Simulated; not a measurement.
# Hf2Sc3N: what a guessed cell relaxes into, part 3 of 4

The task: take a trial cell of Hf2Sc3N to zero force and stress.

DFT PBE, scalar-relativistic, plane waves, PAW.

### Step 5. Spin check on a coarse mesh

Input file input.yaml:

```yaml
crystal:
  lattice:
    - [5.5487906612, 0.0, 0.0]
    - [-2.7743953306, 4.8053936728, 0.0]
    - [0.0, 0.0, 5.3340052486]
  atoms:
    - { symbol: Hf, position: [0.6666666667, 0.3333333333, 0.0] }
    - { symbol: Hf, position: [0.3333333333, 0.6666666667, 0.0] }
    - { symbol: Sc, position: [0.5, 0.0, 0.5], spin: 1.0 }
    - { symbol: Sc, position: [0.0, 0.5, 0.5], spin: 1.0 }
    - { symbol: Sc, position: [0.5, 0.5, 0.5], spin: 1.0 }
    - { symbol: "N", position: [0.0, 0.0, 0.0] }
basis:
  ecutwfc: 420
kpoints:
  mp_grid: { grid: [6, 6, 4] }
hamiltonian:
  xc: pbe
scf:
  occupations: { method: gaussian, width: 0.1 }
  lower_state_search: "off"
output:
  forces: true
  stress: true
  eigenvalues: true
  populations: true
magnetization:
  spin_polarized: true
```

The run is started by

```console
$ dft run input.yaml --threads 1 --pin off --max-ram 2560MiB --backend cpu --events-out ev --progress --plain --runs-dir out
```

Output:

```text
Warning: RAYON_NUM_THREADS=1 ignored (pool sized by the plan → 1); use --threads N
Engine: dft, aarch64-unknown-linux-gnu
Pseudopotentials: kind: paw
Pseudopotential: Hf, paw, valence charge 26, recommended cutoff 420 eV (normal), Hf.paw
Pseudopotential: Sc, paw, valence charge 11, recommended cutoff 420 eV (normal), Sc.paw
Pseudopotential: N, paw, valence charge 5, recommended cutoff 420 eV (normal), N.paw
Functional definition: PBE
  parameter kappa = 0.804
  parameter beta = 0.06672455060314922
  exchange = pbe_x(kappa = kappa, mu = beta*pi^2/3)
  correlation = pbe_c(beta = beta)
Crystal: 6 atoms, lattice volume = 142.227 Å³
Basis set: ecut = 420 eV, 2777 PW (Γ), exchange–correlation on 80×80×72 points (8 copies of the dense FFT grid, shifted against one another)
Bands: 56, of which v1, the nominal top of the filled ones, is band 45 counted from 1 (44 counted from 0)
Symmetry: 24 space group operations
Space group: P6/mmm (ITA 191), of the structure as read, at distance tolerance 5.2e-5 Å
Magnetic group: BNS 191.233 (UNI 1463), of the structure as read, at distance tolerance 5.2e-5 Å
k-points: 21 of 144
Non-local potential: Hf, projectors of the file, l = 0: 3, l = 1: 2, l = 2: 2, l = 3: 3
Non-local potential: Sc, projectors of the file, l = 0: 3, l = 1: 2, l = 2: 3, l = 3: 1
Non-local potential: N, projectors of the file, l = 0: 2, l = 1: 2, l = 2: 1
PAW form: soft (Blöchl's): semilocal exchange-correlation on the pseudo side does not see the compensation charge
PAW one-centre angular grid: Hf, 590 points (default); XC on 64 Gauss nodes
PAW one-centre angular grid: Sc, 590 points (default); XC on 64 Gauss nodes
PAW one-centre angular grid: N, 110 points (default); XC on 64 Gauss nodes
Initial density: superposition of atomic densities (chi_scale 0.1, normalization cell, long waves kept (reshape's long-wave potential 0.05 eV rms))
Starting moments: Σ|m| = 3 μB on 3 of 6 sites
Initial wavefunctions: pseudopotential atomic-orbital guess
Functional: x = pbe(κ = 0.804, μ = 0.2195149727645171), c = pbe(β = 0.06672455060314922)
SCF iter   1: F=—  HF=-38236.749759 eV  |F-HF|=—  |Δ(HF+E_count)|=         —  Δρ=9.34e-2 (↑7.75e-2 ↓9.34e-2)  dr2=1.15e2  dr2_m=4.93e-1  M=2.213 μB ∫|m|=2.219 μB  β_m=0.30  ethr=3.10e-3  ⟨swp⟩=5.2  Hψ=7529  notcnv=0
preconditioner: auto → Kerker (q_TF=auto, 2.528 Å⁻¹)  [metal: Δε(μ)=0.003 eV  Ē_g=9.138 eV  σ=0.100 eV  W_gap=0.02  n_scr=28 (ndim 8)  ℏωp=22.0 eV  f_vac=0.000  D(μ)=12.13/eV (n_scr^D=150)]
spin=Collinear: Kerker preconditioning applied to the charge; magnetization (m = ρ↑ − ρ↓) channel mixes plain (no charge-response kernel on spin).
SCF iter   2: F=—  HF=-38226.181793 eV  |F-HF|=—  |Δ(HF+E_count)|=    1.06e1  Δρ=3.05e-2 (↑3.05e-2 ↓2.52e-2)  dr2=6.38e0  dr2_m=5.15e-1  M=1.587 μB ∫|m|=1.665 μB  β_m=0.30  ethr=3.10e-3  ⟨swp⟩=4.5  Hψ=5357  notcnv=0  defer=106
SCF iter   3: F=—  HF=-38225.726054 eV  |F-HF|=—  |Δ(HF+E_count)|=   4.56e-1  Δρ=2.36e-2 (↑2.36e-2 ↓2.03e-2)  dr2=2.36e0  dr2_m=2.99e-1  M=1.470 μB ∫|m|=1.545 μB  β_m=0.30  ethr=3.10e-3  ⟨swp⟩=3.1  Hψ=3580  notcnv=0  defer=93
SCF iter   4: F=—  HF=-38225.505194 eV  |F-HF|=—  |Δ(HF+E_count)|=   2.21e-1  Δρ=1.58e-2 (↑1.58e-2 ↓1.51e-2)  dr2=2.28e0  dr2_m=1.64e-1  M=1.360 μB ∫|m|=1.459 μB  β_m=0.30  ethr=2.62e-3  ⟨swp⟩=2.8  Hψ=3713  notcnv=0  defer=94
SCF iter   5: F=—  HF=-38225.159464 eV  |F-HF|=—  |Δ(HF+E_count)|=   3.46e-1  Δρ=1.07e-2 (↑9.06e-3 ↓1.07e-2)  dr2=8.94e-2  dr2_m=1.06e-1  M=1.166 μB ∫|m|=1.236 μB  β_m=0.30  ethr=2.53e-3  ⟨swp⟩=2.6  Hψ=2980  notcnv=0  defer=93
SCF iter   6: F=—  HF=-38225.166980 eV  |F-HF|=—  |Δ(HF+E_count)|=   7.52e-3  Δρ=8.30e-3 (↑8.30e-3 ↓7.12e-3)  dr2=4.75e-2  dr2_m=7.13e-2  M=1.037 μB ∫|m|=1.106 μB  β_m=0.30  ethr=9.93e-5  ⟨swp⟩=2.6  Hψ=3543  notcnv=0  defer=81
SCF iter   7: F=—  HF=-38225.188124 eV  |F-HF|=—  |Δ(HF+E_count)|=   2.11e-2  Δρ=7.34e-3 (↑7.34e-3 ↓7.03e-3)  dr2=1.62e-1  dr2_m=4.28e-2  M=0.953 μB ∫|m|=1.025 μB  β_m=0.30  ethr=5.28e-5  ⟨swp⟩=2.5  Hψ=3679  notcnv=0  defer=79
Mixer restart at iter 7: flushing history
spin-set hold released at iteration 7 (site moments contracting): the magnetisation degrees of freedom join the quasi-Newton model from the next iteration; the mixer history was flushed
SCF iter   8: F=—  HF=-38225.186924 eV  |F-HF|=—  |Δ(HF+E_count)|=   1.20e-3  Δρ=5.50e-3 (↑5.50e-3 ↓4.63e-3)  dr2=3.22e-2  dr2_m=2.90e-2  M=0.847 μB ∫|m|=0.923 μB  β_m=0.35  ethr=5.28e-5  ⟨swp⟩=2.1  Hψ=3584  notcnv=0  defer=79
SCF iter   9: F=—  HF=-38225.191987 eV  |F-HF|=—  |Δ(HF+E_count)|=   5.06e-3  Δρ=3.83e-3 (↑3.83e-3 ↓3.74e-3)  dr2=7.11e-3  dr2_m=1.72e-2  M=0.784 μB ∫|m|=0.861 μB  β_m=0.15  ethr=3.58e-5  ⟨swp⟩=2.0  Hψ=2622  notcnv=0  defer=79
[... 3 lines left out ...]
SCF iter  13: F=—  HF=-38225.210900 eV  |F-HF|=—  |Δ(HF+E_count)|=   1.35e-3  Δρ=3.33e-4 (↑2.76e-4 ↓3.33e-4)  dr2=1.16e-4  dr2_m=1.12e-4  M=0.200 μB ∫|m|=0.267 μB  β_m=0.91  ethr=6.83e-8  ⟨swp⟩=3.2  Hψ=4716  notcnv=0  defer=81
SCF iter  14: F=—  HF=-38225.211870 eV  |F-HF|=—  |Δ(HF+E_count)|=   9.70e-4  Δρ=1.97e-4 (↑1.97e-4 ↓1.85e-4)  dr2=5.62e-5  dr2_m=3.98e-5  M=0.101 μB ∫|m|=0.151 μB  β_m=0.92  ethr=6.83e-8  ⟨swp⟩=3.4  Hψ=4841  notcnv=0  defer=81
SCF iter  15: F=—  HF=-38225.212265 eV  |F-HF|=—  |Δ(HF+E_count)|=   3.95e-4  Δρ=1.10e-4 (↑1.10e-4 ↓8.02e-5)  dr2=6.84e-5  dr2_m=6.56e-6  M=0.021 μB ∫|m|=0.054 μB  β_m=0.96  ethr=6.25e-8  ⟨swp⟩=3.3  Hψ=4683  notcnv=0  defer=79
SCF iter  16: F=—  HF=-38225.212305 eV  |F-HF|=—  |Δ(HF+E_count)|=   4.05e-5  Δρ=5.52e-5 (↑3.40e-5 ↓5.52e-5)  dr2=8.43e-6  dr2_m=2.00e-6  M=0.012 μB ∫|m|=0.035 μB  β_m=0.88  ethr=6.25e-8  ⟨swp⟩=2.1  Hψ=3801  notcnv=0  defer=78
SCF iter  17: F=—  HF=-38225.212319 eV  |F-HF|=—  |Δ(HF+E_count)|=   1.32e-5  Δρ=2.58e-5 (↑1.80e-5 ↓2.58e-5)  dr2=1.06e-6  dr2_m=5.47e-7  M=-0.004 μB ∫|m|=0.015 μB  β_m=0.94  ethr=9.37e-9  ⟨swp⟩=2.9  Hψ=4414  notcnv=0  defer=80
SCF iter  18: F=—  HF=-38225.212321 eV  |F-HF|=—  |Δ(HF+E_count)|=   1.91e-6  Δρ=3.50e-5 (↑3.50e-5 ↓1.43e-5)  dr2=5.50e-6  dr2_m=2.36e-7  M=-0.007 μB ∫|m|=0.010 μB  β_m=0.84  ethr=1.18e-9  ⟨swp⟩=2.7  Hψ=4368  notcnv=0  defer=80
SCF iter  19: F=—  HF=-38225.212320 eV  |F-HF|=—  |Δ(HF+E_count)|=   1.05e-7  Δρ=2.12e-5 (↑7.85e-6 ↓2.12e-5)  dr2=1.00e-6  dr2_m=2.06e-7  M=-0.006 μB ∫|m|=0.009 μB  β_m=0.92  ethr=1.18e-9  ⟨swp⟩=2.3  Hψ=3352  notcnv=0  defer=80
SCF iter  20: F=—  HF=-38225.212321 eV  |F-HF|=—  |Δ(HF+E_count)|=   5.35e-7  Δρ=1.23e-5 (↑8.48e-6 ↓1.23e-5)  dr2=8.35e-8  dr2_m=1.34e-7  M=-0.005 μB ∫|m|=0.008 μB  β_m=0.96  ethr=1.11e-10  ⟨swp⟩=11.5  Hψ=11407  notcnv=0
iter 21 did not close the SCF: its close was put off for a magnetic moment that had not settled (scf_convergence_deferred on its scf_iter line)
SCF iter  21: F=-38225.212322 eV  HF=-38225.212322 eV  |F-HF|=3.02e-8  |Δ(HF+E_count)|=   6.79e-7  Δρ=7.52e-6 (↑5.87e-6 ↓7.52e-6)  dr2=4.86e-8  dr2_m=5.17e-8  M=-0.003 μB ∫|m|=0.006 μB  β_m=0.98  ethr=9.28e-11  ⟨swp⟩=5.3  Hψ=9372  notcnv=0
Error: SIGTERM received: cancelled by the caller after 21 completed SCF iterations
```

Run time: 83 s. Hardware: 1 thread of Arm Neoverse N1, shared host.

The run hit its time limit, so its numbers aren't used.

(Continued in part 4 of 4.)
